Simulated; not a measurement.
# AgAs2: a trial structure relaxed

Aim: relax a trial structure of AgAs2 and see where it ends.

Program: an electronic-structure code. Level of theory: DFT PBE, scalar-relativistic, plane waves, PAW. These are calculated values, not measurements.

2 further runs of the same task are left out: 1 that didn't finish, 1 set aside as unsound or not needed.

### Step 1. The system as given

It takes space group P4/mmm (No. 123, tetragonal). The conventional cell has a = 3.824 Å, b = 3.824 Å, c = 3.925 Å, α = 90.00°, β = 90.00°, γ = 90.00°. Ag (site symmetry 4/mmm) is surrounded by 8 As at 2.74 Å. Around As (site symmetry mmm) lie 4 As at 2.70 Å and 4 Ag at 2.74 Å.

As a file:

```cif
data_structure
_symmetry_space_group_name_H-M 'P 1'
_symmetry_Int_Tables_number 1
_cell_length_a 3.8242
_cell_length_b 3.8242
_cell_length_c 3.9251
_cell_angle_alpha 90.000
_cell_angle_beta 90.000
_cell_angle_gamma 90.000
_cell_volume 57.40
loop_
_atom_site_label
_atom_site_type_symbol
_atom_site_fract_x
_atom_site_fract_y
_atom_site_fract_z
_atom_site_occupancy
Ag1 Ag 0.00000 0.00000 0.50000 1
As1 As 0.00000 0.50000 0.00000 1
As2 As 0.50000 0.00000 0.00000 1
```

The cell is invented: Ag between sheets of the Te type, stage 1 (P4/mmm, No. 123). Lengths come from tabulated atomic sizes and are only a guess.

### Step 2. The guess as it stands, on a coarse mesh

Contents of input.yaml:

```yaml
crystal:
  lattice:
    - [3.82416263, 0.0, 0.0]
    - [0.0, 3.82416263, 0.0]
    - [0.0, 0.0, 3.92507073]
  atoms:
    - { symbol: Ag, position: [0.0, 0.0, 0.5] }
    - { symbol: As, position: [0.0, 0.5, 0.0] }
    - { symbol: As, position: [0.5, 0.0, 0.0] }
basis:
  ecutwfc: 420
kpoints:
  mp_grid: { grid: [4, 4, 4] }
hamiltonian:
  xc: pbe
scf:
  occupations: { method: gaussian, width: 0.1 }
  lower_state_search: "off"
output:
  forces: true
  stress: true
  eigenvalues: true
```

Command:

```bash
dft run input.yaml --threads 1 --pin off --max-ram 2560MiB --backend cpu --events-out ev --progress --plain --runs-dir out
```

Output, shortened:

```text
Warning: RAYON_NUM_THREADS=1 ignored (pool sized by the plan → 1); use --threads N
[...]
Pseudopotentials: kind: paw
Pseudopotential: Ag, paw, valence charge 19, recommended cutoff 420 eV (normal), Ag.paw
Pseudopotential: As, paw, valence charge 15, recommended cutoff 420 eV (normal), As.paw
Functional definition: PBE
[...]
Crystal: 3 atoms, lattice volume = 57.401 Å³
Basis set: ecut = 420 eV, 1133 PW (Γ), exchange–correlation on 54×54×54 points (8 copies of the dense FFT grid, shifted against one another)
Bands: 30, of which v1, the nominal top of the filled ones, is band 25 counted from 1 (24 counted from 0)
Symmetry: 16 space group operations
Space group: P4/mmm (ITA 123), of the structure as read, at distance tolerance 3.9e-5 Å
k-points: 18 of 64
[...]
SCF iter   1: F=—  HF=-17301.916755 eV  |F-HF|=—  |Δ(HF+E_count)|=         —  Δρ=3.94e-3  dr2=1.13e-2  ethr=1.77e-3  ⟨swp⟩=5.4  Hψ=1984  notcnv=0
[...]
SCF iter   7: F=-17301.915089 eV  HF=-17301.915089 eV  |F-HF|=1.24e-8  |Δ(HF+E_count)|=   1.13e-7  Δρ=7.07e-6  dr2=2.83e-8  ethr=2.04e-10  ⟨swp⟩=7.3  Hψ=2315  notcnv=0
[...]
SCF converged after 7 iterations
Free energy (F): -17301.915089 eV
[...]
E sigma→0 (E₀):  -17301.908498 eV
Entropy (-TS):   -0.013181 eV (-4.394 meV/atom)
Fermi energy:    13.237160 eV
[...]
--- Forces (eV/Å), atoms counted from 1 ---
  atom   1  Ag    -0.00000000     0.00000000     0.00000000
  atom   2  As    -0.00000000    -0.00000000     0.00000000
  atom   3  As     0.00000000     0.00000000     0.00000000
[...]
--- Stress (GPa, compression-positive) ---
        9.033758       0.000000       0.000000
        0.000000       9.033758       0.000000
        0.000000       0.000000      10.825888
  P = ⅓ Tr σ = 9.6311 GPa (96.311 kbar)
--- Band table (eV; the first three rows and the last of 18) ---
[...]
```

Run time: 3.6 s. Hardware: 1 thread of Arm Neoverse N1, shared host; peak memory 0.32 GiB.

From the probe: pressure 9.6 GPa, largest force 0.00 eV/Å, gap on this mesh none (metal). A guess like this is first relaxed loosely on the coarse mesh.

### Step 3. Rough relaxation on the coarse mesh

Edit input.yaml of step 2 so:

```diff
@@ -22 +22,6 @@
   eigenvalues: true
+relax:
+  adjacent_minimum: "off"
+  f_tol: 0.04
+  max_steps: 70
+  cell: { stress_tol: 0.4 }
```

Command:

```bash
dft run input.yaml --threads 1 --pin off --max-ram 2560MiB --backend cpu --events-out ev --progress --plain --runs-dir out
```

Output:

```text
Warning: RAYON_NUM_THREADS=1 ignored (pool sized by the plan → 1); use --threads N
Engine: dft, aarch64-unknown-linux-gnu
[... 4 set-up lines as earlier in the session ...]
  parameter kappa = 0.804
  parameter beta = 0.06672455060314922
  exchange = pbe_x(kappa = kappa, mu = beta*pi^2/3)
  correlation = pbe_c(beta = beta)
Crystal: 3 atoms, lattice volume = 57.401 Å³
Basis set: ecut = 420 eV, 1133 PW (Γ), exchange–correlation on 54×54×54 points (8 copies of the dense FFT grid, shifted against one another)
Bands: 30, of which v1, the nominal top of the filled ones, is band 25 counted from 1 (24 counted from 0)
[... 2 set-up lines as earlier in the session ...]
k-points: 18 of 64
Non-local potential: Ag, projectors of the file, l = 0: 3, l = 1: 2, l = 2: 2, l = 3: 1
Non-local potential: As, projectors of the file, l = 0: 2, l = 1: 2, l = 2: 3, l = 3: 1
PAW form: soft (Blöchl's): semilocal exchange-correlation on the pseudo side does not see the compensation charge
PAW one-centre angular grid: Ag, 590 points (default); XC on 64 Gauss nodes
PAW one-centre angular grid: As, 590 points (default); XC on 64 Gauss nodes
Initial density: superposition of atomic densities (neutral atoms: chi_scale 0, normalization atom), corrected by the library's trained network
Initial wavefunctions: pseudopotential atomic-orbital guess
Functional: x = pbe(κ = 0.804, μ = 0.2195149727645171), c = pbe(β = 0.06672455060314922)
SCF iter   1: F=—  HF=-17301.916755 eV  |F-HF|=—  |Δ(HF+E_count)|=         —  Δρ=3.94e-3  dr2=1.13e-2  ethr=1.77e-3  ⟨swp⟩=5.4  Hψ=1984  notcnv=0
preconditioner: auto → LDOS  [insulator: Δε(μ)=0.198 eV  Ē_g=10.064 eV  σ=0.100 eV  W_gap=0.63  n_scr=18 (ndim 8)  ℏωp=22.5 eV  f_vac=0.053  D(μ)=2.65/eV (n_scr^D=26)  ε∞_Penn≈6.0  β→1.0]
SCF iter   2: F=—  HF=-17301.915379 eV  |F-HF|=—  |Δ(HF+E_count)|=   1.38e-3  Δρ=1.85e-3  dr2=1.45e-3  ethr=2.31e-5  ⟨swp⟩=2.0  Hψ=892  notcnv=0  defer=5
SCF iter   3: F=—  HF=-17301.915236 eV  |F-HF|=—  |Δ(HF+E_count)|=   1.43e-4  Δρ=1.13e-3  dr2=7.23e-4  ethr=2.96e-6  ⟨swp⟩=2.0  Hψ=963  notcnv=0  defer=5
SCF iter   4: F=—  HF=-17301.915083 eV  |F-HF|=—  |Δ(HF+E_count)|=   1.53e-4  Δρ=3.72e-4  dr2=1.02e-4  ethr=1.48e-6  ⟨swp⟩=2.0  Hψ=629  notcnv=0  defer=5
SCF iter   5: F=—  HF=-17301.915060 eV  |F-HF|=—  |Δ(HF+E_count)|=   2.31e-5  Δρ=8.14e-5  dr2=4.35e-6  ethr=2.08e-7  ⟨swp⟩=2.1  Hψ=681  notcnv=0  defer=5
SCF iter   6: F=—  HF=-17301.915089 eV  |F-HF|=—  |Δ(HF+E_count)|=   2.88e-5  Δρ=2.44e-5  dr2=4.74e-7  ethr=8.89e-9  ⟨swp⟩=2.0  Hψ=868  notcnv=0  defer=5
SCF iter   7: F=-17301.915089 eV  HF=-17301.915089 eV  |F-HF|=1.24e-8  |Δ(HF+E_count)|=   1.13e-7  Δρ=7.07e-6  dr2=2.83e-8  ethr=2.04e-10  ⟨swp⟩=7.3  Hψ=2315  notcnv=0
SCF 1 converged in 7 iterations: F = -17301.915089 eV  dr2 = 2.83e-8
relax step   1: F+E_penalty+E_count = -17301.91508855 eV  Δ(F+E_penalty+E_count) = +0.000e0 eV  max|allowed force component| = 1.630e-29 eV/Å  Δτ_max = 0.0000 Å  P = +9.631 GPa  Ω = 57.401 Å³  (7 SCF iters, dr2 threshold 1.00e-7 eV, accepted)
Crystal: 3 atoms, lattice volume = 64.418 Å³
Basis set: ecut = 420 eV, 1261 PW (Γ), exchange–correlation on 54×54×54 points (8 copies of the dense FFT grid, shifted against one another)
Initial density: handed on by an earlier stage of this run
Initial wavefunctions: those handed on with the density
iter 1 solved again at ethr=1.31e-4 eV; its pass at ethr=3.10e-3 eV (dr2=6.41e-2 eV) is discarded
SCF iter   1: F=—  HF=-17302.101482 eV  |F-HF|=—  |Δ(HF+E_count)|=         —  Δρ=7.92e-3  dr2=6.51e-2  ethr=1.31e-4  ⟨swp⟩=1.4  Hψ=2953  notcnv=0
preconditioner: auto → LDOS  [metal: Δε(μ)=0.056 eV  Ē_g=9.424 eV  σ=0.100 eV  W_gap=0.31  n_scr=18 (ndim 8)  ℏωp=21.2 eV  f_vac=0.073  D(μ)=2.06/eV (n_scr^D=18)  β→1.0]
SCF iter   2: F=—  HF=-17302.092749 eV  |F-HF|=—  |Δ(HF+E_count)|=   8.73e-3  Δρ=6.69e-3  dr2=2.06e-2  ethr=1.31e-4  ⟨swp⟩=2.0  Hψ=1063  notcnv=0
SCF iter   3: F=—  HF=-17302.088207 eV  |F-HF|=—  |Δ(HF+E_count)|=   4.54e-3  Δρ=2.13e-3  dr2=3.33e-3  ethr=4.21e-5  ⟨swp⟩=2.0  Hψ=1137  notcnv=0
SCF iter   4: F=—  HF=-17302.087543 eV  |F-HF|=—  |Δ(HF+E_count)|=   6.64e-4  Δρ=4.18e-4  dr2=1.86e-4  ethr=6.80e-6  ⟨swp⟩=2.0  Hψ=646  notcnv=0
SCF iter   5: F=—  HF=-17302.087538 eV  |F-HF|=—  |Δ(HF+E_count)|=   4.80e-6  Δρ=8.38e-5  dr2=3.24e-6  ethr=3.79e-7  ⟨swp⟩=2.0  Hψ=895  notcnv=0
SCF iter   6: F=-17302.087535 eV  HF=-17302.087535 eV  |F-HF|=3.26e-7  |Δ(HF+E_count)|=   3.64e-6  Δρ=2.58e-5  dr2=2.61e-7  ethr=6.12e-10  ⟨swp⟩=8.0  Hψ=2847  notcnv=0
SCF 2 converged in 6 iterations: F = -17302.087535 eV  dr2 = 2.61e-7
relax step   2: F+E_penalty+E_count = -17302.08753486 eV  Δ(F+E_penalty+E_count) = -1.724e-1 eV  max|allowed force component| = 2.209e-29 eV/Å  Δτ_max = 0.0000 Å  P = -0.738 GPa  Ω = 64.418 Å³  energy of the carried Pulay correction = -1.746e-3 eV  (6 SCF iters, dr2 threshold 3.00e-7 eV, accepted)
Crystal: 3 atoms, lattice volume = 63.878 Å³
iter 1 solved again at ethr=4.00e-7 eV; its pass at ethr=3.10e-3 eV (dr2=1.96e-4 eV) is discarded
SCF iter   1: F=—  HF=-17302.090688 eV  |F-HF|=—  |Δ(HF+E_count)|=         —  Δρ=4.77e-4  dr2=1.69e-4  ethr=4.00e-7  ⟨swp⟩=3.0  Hψ=2956  notcnv=0
preconditioner: auto → LDOS  [metal: Δε(μ)=0.061 eV  Ē_g=9.373 eV  σ=0.100 eV  W_gap=0.31  n_scr=18 (ndim 8)  ℏωp=21.3 eV  f_vac=0.064  D(μ)=2.25/eV (n_scr^D=18)  β→1.0]
SCF iter   2: F=—  HF=-17302.090708 eV  |F-HF|=—  |Δ(HF+E_count)|=   2.01e-5  Δρ=1.76e-4  dr2=1.77e-5  ethr=3.44e-7  ⟨swp⟩=2.1  Hψ=698  notcnv=0
SCF iter   3: F=—  HF=-17302.090709 eV  |F-HF|=—  |Δ(HF+E_count)|=   9.99e-7  Δρ=1.71e-4  dr2=1.55e-5  ethr=3.61e-8  ⟨swp⟩=2.0  Hψ=983  notcnv=0
SCF iter   4: F=-17302.090705 eV  HF=-17302.090705 eV  |F-HF|=4.23e-9  |Δ(HF+E_count)|=   4.07e-6  Δρ=1.97e-5  dr2=2.01e-7  ethr=6.12e-10  ⟨swp⟩=3.7  Hψ=2632  notcnv=0
SCF 3 converged in 4 iterations: F = -17302.090705 eV  dr2 = 2.01e-7
relax step   3: F+E_penalty+E_count = -17302.09070461 eV  Δ(F+E_penalty+E_count) = -3.170e-3 eV  max|allowed force component| = 3.155e-30 eV/Å  Δτ_max = 0.0000 Å  P = -0.183 GPa  Ω = 63.878 Å³  energy of the carried Pulay correction = -1.626e-3 eV  (4 SCF iters, dr2 threshold 3.00e-7 eV, accepted)
Crystal: 3 atoms, lattice volume = 63.035 Å³
iter 1 solved again at ethr=1.41e-6 eV; its pass at ethr=3.10e-3 eV (dr2=6.90e-4 eV) is discarded
SCF iter   1: F=—  HF=-17302.094016 eV  |F-HF|=—  |Δ(HF+E_count)|=         —  Δρ=1.06e-3  dr2=6.80e-4  ethr=1.41e-6  ⟨swp⟩=2.0  Hψ=3036  notcnv=0
preconditioner: auto → LDOS  [insulator: Δε(μ)=0.202 eV  Ē_g=9.437 eV  σ=0.100 eV  W_gap=0.61  n_scr=18 (ndim 8)  ℏωp=21.4 eV  f_vac=0.061  D(μ)=1.17/eV (n_scr^D=6)  ε∞_Penn≈6.2  β→1.0]
SCF iter   2: F=—  HF=-17302.094018 eV  |F-HF|=—  |Δ(HF+E_count)|=   1.63e-6  Δρ=2.47e-4  dr2=3.04e-5  ethr=1.39e-6  ⟨swp⟩=2.0  Hψ=726  notcnv=0
SCF iter   3: F=—  HF=-17302.094039 eV  |F-HF|=—  |Δ(HF+E_count)|=   2.09e-5  Δρ=1.37e-4  dr2=1.07e-5  ethr=6.21e-8  ⟨swp⟩=2.0  Hψ=959  notcnv=0
SCF iter   4: F=—  HF=-17302.094032 eV  |F-HF|=—  |Δ(HF+E_count)|=   6.36e-6  Δρ=3.68e-5  dr2=1.07e-6  ethr=2.18e-8  ⟨swp⟩=2.0  Hψ=966  notcnv=0
SCF iter   5: F=-17302.094032 eV  HF=-17302.094032 eV  |F-HF|=6.84e-9  |Δ(HF+E_count)|=   1.60e-7  Δρ=1.30e-5  dr2=8.15e-8  ethr=6.12e-10  ⟨swp⟩=5.3  Hψ=2348  notcnv=0
SCF 4 converged in 5 iterations: F = -17302.094032 eV  dr2 = 8.15e-8
relax step   4: F+E_penalty+E_count = -17302.09403199 eV  Δ(F+E_penalty+E_count) = -3.327e-3 eV  max|allowed force component| = 4.863e-28 eV/Å  Δτ_max = 0.0000 Å  P = +0.741 GPa  Ω = 63.035 Å³  energy of the carried Pulay correction = -1.453e-3 eV  (5 SCF iters, dr2 threshold 3.00e-7 eV, accepted)
Crystal: 3 atoms, lattice volume = 63.546 Å³
iter 1 solved again at ethr=3.91e-7 eV; its pass at ethr=3.10e-3 eV (dr2=1.92e-4 eV) is discarded
SCF iter   1: F=—  HF=-17302.094787 eV  |F-HF|=—  |Δ(HF+E_count)|=         —  Δρ=4.37e-4  dr2=1.99e-4  ethr=3.91e-7  ⟨swp⟩=2.7  Hψ=3008  notcnv=0
preconditioner: auto → LDOS  [metal: Δε(μ)=0.112 eV  Ē_g=9.396 eV  σ=0.100 eV  W_gap=0.47  n_scr=18 (ndim 8)  ℏωp=21.3 eV  f_vac=0.066  D(μ)=1.39/eV (n_scr^D=6)  β→1.0]
SCF iter   2: F=—  HF=-17302.094796 eV  |F-HF|=—  |Δ(HF+E_count)|=   9.32e-6  Δρ=2.04e-4  dr2=2.18e-5  ethr=3.91e-7  ⟨swp⟩=2.0  Hψ=715  notcnv=0
SCF iter   3: F=—  HF=-17302.094794 eV  |F-HF|=—  |Δ(HF+E_count)|=   2.00e-6  Δρ=1.36e-4  dr2=1.04e-5  ethr=4.46e-8  ⟨swp⟩=2.0  Hψ=981  notcnv=0
SCF iter   4: F=—  HF=-17302.094791 eV  |F-HF|=—  |Δ(HF+E_count)|=   2.44e-6  Δρ=3.72e-5  dr2=1.10e-6  ethr=2.13e-8  ⟨swp⟩=2.0  Hψ=642  notcnv=0
SCF iter   5: F=-17302.094791 eV  HF=-17302.094791 eV  |F-HF|=6.35e-8  |Δ(HF+E_count)|=   2.86e-7  Δρ=1.07e-5  dr2=8.00e-8  ethr=6.12e-10  ⟨swp⟩=5.1  Hψ=2263  notcnv=0
SCF 5 converged in 5 iterations: F = -17302.094791 eV  dr2 = 8.00e-8
relax step   5: F+E_penalty+E_count = -17302.09479106 eV  Δ(F+E_penalty+E_count) = -7.591e-4 eV  max|allowed force component| = 1.972e-31 eV/Å  Δτ_max = 0.0000 Å  P = +0.115 GPa  Ω = 63.546 Å³  energy of the carried Pulay correction = -1.565e-3 eV  (5 SCF iters, dr2 threshold 3.00e-7 eV, accepted)
Crystal: 3 atoms, lattice volume = 63.644 Å³
Basis set: ecut = 420 eV, 1263 PW (Γ), exchange–correlation on 54×54×54 points (8 copies of the dense FFT grid, shifted against one another)
iter 1 solved again at ethr=1.65e-7 eV; its pass at ethr=3.10e-3 eV (dr2=8.08e-5 eV) is discarded
SCF iter   1: F=—  HF=-17302.095361 eV  |F-HF|=—  |Δ(HF+E_count)|=         —  Δρ=3.28e-4  dr2=6.42e-5  ethr=1.65e-7  ⟨swp⟩=3.0  Hψ=2959  notcnv=0
preconditioner: auto → LDOS  [insulator: Δε(μ)=0.161 eV  Ē_g=9.386 eV  σ=0.100 eV  W_gap=0.55  n_scr=18 (ndim 8)  ℏωp=21.3 eV  f_vac=0.066  D(μ)=1.16/eV (n_scr^D=6)  ε∞_Penn≈6.2  β→1.0]
SCF iter   2: F=—  HF=-17302.095404 eV  |F-HF|=—  |Δ(HF+E_count)|=   4.35e-5  Δρ=3.62e-4  dr2=6.81e-5  ethr=1.31e-7  ⟨swp⟩=2.0  Hψ=981  notcnv=0
SCF iter   3: F=—  HF=-17302.095386 eV  |F-HF|=—  |Δ(HF+E_count)|=   1.84e-5  Δρ=6.89e-5  dr2=2.36e-6  ethr=1.31e-7  ⟨swp⟩=2.0  Hψ=972  notcnv=0
SCF iter   4: F=-17302.095385 eV  HF=-17302.095385 eV  |F-HF|=9.68e-9  |Δ(HF+E_count)|=   6.43e-7  Δρ=6.45e-6  dr2=2.40e-8  ethr=6.12e-10  ⟨swp⟩=3.2  Hψ=2400  notcnv=0
SCF 6 converged in 4 iterations: F = -17302.095385 eV  dr2 = 2.40e-8
relax step   6: F+E_penalty+E_count = -17302.09538545 eV  Δ(F+E_penalty+E_count) = -5.944e-4 eV  max|allowed force component| = 5.259e-31 eV/Å  Δτ_max = 0.0000 Å  P = +0.020 GPa  Ω = 63.644 Å³  energy of the carried Pulay correction = -1.596e-3 eV  (4 SCF iters, dr2 threshold 3.00e-7 eV, accepted)
Basis set: ecut = 420 eV, 1263 PW (Γ), exchange–correlation on 54×54×60 points (8 copies of the dense FFT grid, shifted against one another)
Initial wavefunctions: pseudopotential atomic-orbital guess (no wavefunctions were taken with the density)
iter 1 solved again at ethr=2.39e-8 eV; its pass at ethr=3.10e-3 eV (dr2=1.17e-5 eV) is discarded
SCF iter   1: F=—  HF=-17302.096713 eV  |F-HF|=—  |Δ(HF+E_count)|=         —  Δρ=2.43e-4  dr2=3.13e-6  ethr=2.39e-8  ⟨swp⟩=3.5  Hψ=3362  notcnv=0
preconditioner: auto → LDOS  [insulator: Δε(μ)=0.161 eV  Ē_g=9.384 eV  σ=0.100 eV  W_gap=0.55  n_scr=18 (ndim 8)  ℏωp=21.3 eV  f_vac=0.066  D(μ)=1.16/eV (n_scr^D=6)  ε∞_Penn≈6.2  β→1.0]
SCF iter   2: F=—  HF=-17302.096946 eV  |F-HF|=—  |Δ(HF+E_count)|=   2.33e-4  Δρ=4.97e-5  dr2=9.40e-7  ethr=6.38e-9  ⟨swp⟩=2.0  Hψ=982  notcnv=0
SCF iter   3: F=—  HF=-17302.096945 eV  |F-HF|=—  |Δ(HF+E_count)|=   1.27e-6  Δρ=2.22e-5  dr2=2.11e-7  ethr=1.92e-9  ⟨swp⟩=2.0  Hψ=981  notcnv=0
SCF iter   4: F=—  HF=-17302.096945 eV  |F-HF|=—  |Δ(HF+E_count)|=   3.19e-7  Δρ=3.50e-6  dr2=2.94e-9  ethr=4.30e-10  ⟨swp⟩=2.0  Hψ=953  notcnv=0
SCF iter   5: F=-17302.096945 eV  HF=-17302.096945 eV  |F-HF|=5.49e-10  |Δ(HF+E_count)|=   2.60e-8  Δρ=1.25e-6  dr2=7.10e-10  ethr=3.92e-12  ⟨swp⟩=4.5  Hψ=2003  notcnv=0
SCF 7 converged in 5 iterations: F = -17302.096945 eV  dr2 = 7.10e-10
relax step   7: F+E_penalty+E_count = -17302.09694511 eV  Δ(F+E_penalty+E_count) = -1.560e-3 eV  max|allowed force component| = 4.930e-31 eV/Å  Δτ_max = 0.0000 Å  P = +0.029 GPa  Ω = 63.644 Å³  stress off target by 6.20e-2 GPa  SCF on the basis re-selected at this cell (its energy is not comparable with the rows above)  (5 SCF iters)
basis re-selected at this cell: Δ(F+E_penalty+E_count) = -1.560e-3 eV, ΔP = +0.008 GPa vs the last step (what re-selecting the basis moved, of the pressure what is left beyond the Pulay correction that the steps carried, after the strain that the cell walked since its last selection, with what the two solves' SCF thresholds leave and, on support functions, any second-order correction that the steps lacked; it is no measure of the basis error at this ecutwfc). The dense FFT grid was sized anew with the basis: this SCF ran on 27×27×30 points, the steps before it on 27×27×27, so part of this shift can come from that change (see relax.cell in the input reference). This SCF's stress stands 6.20e-2 GPa from its target on what of the cell is left free (relax.cell.stress_tol is 4.00e-1 GPa) and its largest allowed force component is 4.93e-31 eV/Å (relax.f_tol is 4.00e-2 eV/Å): within both
SCF converged after 5 iterations
Free energy (F): -17302.096945 eV
Harris-Foulkes:  -17302.096945 eV  (|F-HF|=5.49e-10)
Internal energy: -17302.091145 eV  (E = F + TS)
E sigma→0 (E₀):  -17302.094045 eV
Entropy (-TS):   -0.005800 eV (-1.933 meV/atom)
Fermi energy:    11.394331 eV
--- Per-component energies (eV) ---
  E_band       = -782.302915
  E_kinetic    = 730.950817
  E_local      = -6137.328530  (includes V_loc(G=0)·N_el)
  E_nonlocal   = -1260.620683
  E_hartree    = 3111.610927
  E_xc         = -342.403470
  E_vxc        = -392.110689  (∫ρ·V_xc dr)
  E_paw        = -7571.780581  (= ΣΔE_a)
  E_vpaw       = 53.582006  (= ΣTr[D̂ρ^β])
  E_aug_tail   = 0.000327  (compensation charges beyond the density's cutoff)
  E_ewald      = -5832.519951
  E_smearing   = -0.005800  (= −TS)
  E_closure    = 0.000000  (closes the sum)
  Σ components = -17302.096945   (vs F -17302.096945, Δ=0.00e0)
--- Forces (eV/Å), atoms counted from 1 ---
  atom   1  Ag     0.00000000     0.00000000     0.00000000
  atom   2  As    -0.00000000     0.00000000     0.00000000
  atom   3  As    -0.00000000    -0.00000000     0.00000000
  max |Σ_I F_I| component: 2.96e-31 eV/Å
--- Stress (GPa, compression-positive) ---
        0.011777       0.000000       0.000000
        0.000000       0.011777       0.000000
        0.000000       0.000000       0.061998
  P = ⅓ Tr σ = 0.0285 GPa (0.285 kbar)
--- Band table (eV; the first three rows and the last of 18) ---
  k-point 0: bands = ["-80.6068", "-44.1375", "-44.0707", "-44.0707", "-24.5084", "-24.4759", "-24.4481", "-24.4454", "-24.4454", "-24.4269", "-24.4177", "-24.4177", "-24.4047", "-24.3890", "-2.2535", "3.7413", "6.6271", "6.8958", "6.8958", "7.2582", "7.6287", "7.9968", "7.9968", "8.2748", "11.7439", "13.4570", "15.5927", "15.9849", "15.9849", "20.9965"]
  k-point 1: bands = ["-80.6068", "-44.1379", "-44.0707", "-44.0707", "-24.5084", "-24.4757", "-24.4478", "-24.4452", "-24.4452", "-24.4269", "-24.4177", "-24.4177", "-24.4044", "-24.3890", "-2.0537", "4.0231", "6.2740", "6.2740", "6.2789", "6.9355", "7.0448", "7.2672", "8.9853", "8.9853", "13.5128", "14.1846", "16.1319", "16.1768", "16.1768", "18.1885"]
  k-point 2: bands = ["-80.6068", "-44.1382", "-44.0707", "-44.0707", "-24.5083", "-24.4756", "-24.4475", "-24.4451", "-24.4451", "-24.4268", "-24.4177", "-24.4177", "-24.4041", "-24.3890", "-1.8273", "4.4329", "5.2521", "5.9319", "5.9319", "6.3615", "6.9652", "7.2762", "9.7829", "9.7829", "13.5563", "14.8491", "16.5403", "16.5403", "16.5596", "16.5596"]
  k-point 17: bands = ["-80.6067", "-44.1379", "-44.0720", "-44.0720", "-24.4744", "-24.4744", "-24.4542", "-24.4463", "-24.4463", "-24.4371", "-24.4262", "-24.4105", "-24.4028", "-24.4028", "0.9197", "0.9197", "5.3254", "6.2040", "6.8749", "7.1081", "7.3311", "7.6729", "7.6729", "8.8812", "8.8812", "11.4772", "15.4024", "18.0610", "18.5330", "22.4242"]
--- Relaxed structure (6 steps of the walk, 6 accepted, 1 SCFs on fresh bases) ---
  F+E_penalty+E_count = -17302.09694511 eV   max|allowed force component| = 4.930e-31 eV/Å   (the final SCF, on the basis selected at the relaxed cell)
  cell:  # Å, volume = 63.6439 Å³
    - [3.897043853206938, 1.5751577567880926e-33, 0.0]
    - [1.5751577567880926e-33, 3.897043853206938, 0.0]
    - [0.0, 0.0, 4.190699138125781]
  atoms:
    - { symbol: Ag, position: [3.855850957027624e-34, 1.1475746895915544e-35, 0.5] }
    - { symbol: As, position: [7.711701914055246e-35, 0.5, 0.0] }
    - { symbol: As, position: [0.5, 3.7050268549670094e-36, 0.0] }
```

Wall time 26 s (1 thread of Arm Neoverse N1, shared host); peak memory 0.34 GiB.

Relaxation path:

| step | E - E(step 1) (eV/cell) | largest force component (eV/Å) | pressure (GPa) | volume (Å³) |
| --- | --- | --- | --- | --- |
| 1 | 0.0000 | 0.0000 | 9.63 | 57.40 |
| 2 | -0.1724 | 0.0000 | -0.74 | 64.42 |
| 3 | -0.1756 | 0.0000 | -0.18 | 63.88 |
| 4 | -0.1789 | 0.0000 | 0.74 | 63.03 |
| 5 | -0.1797 | 0.0000 | 0.12 | 63.55 |
| 6 | -0.1803 | 0.0000 | 0.02 | 63.64 |
| 7 | -0.1819 | 0.0000 | 0.03 | 63.64 |

Step 1 is the start. Step 7 repeats the geometry before it on a plane-wave basis chosen anew for that cell, so its energy need not be comparable with the rows above.

|  | before | after | change |
| --- | --- | --- | --- |
| a (Å) | 3.824 | 3.897 | +1.9 % |
| b (Å) | 3.824 | 3.897 | +1.9 % |
| c (Å) | 3.925 | 4.191 | +6.8 % |
| volume (Å³/atom) | 19.13 | 21.21 | +10.9 % |
| shortest distance (Å) | 2.704 | 2.756 | +1.9 % |
| space group (0.01 Å) | P4/mmm | P4/mmm | same |

The run keeps the 16 symmetry operations of the start, so it could not have lowered the symmetry.

(Continued in part 2 of 2.)
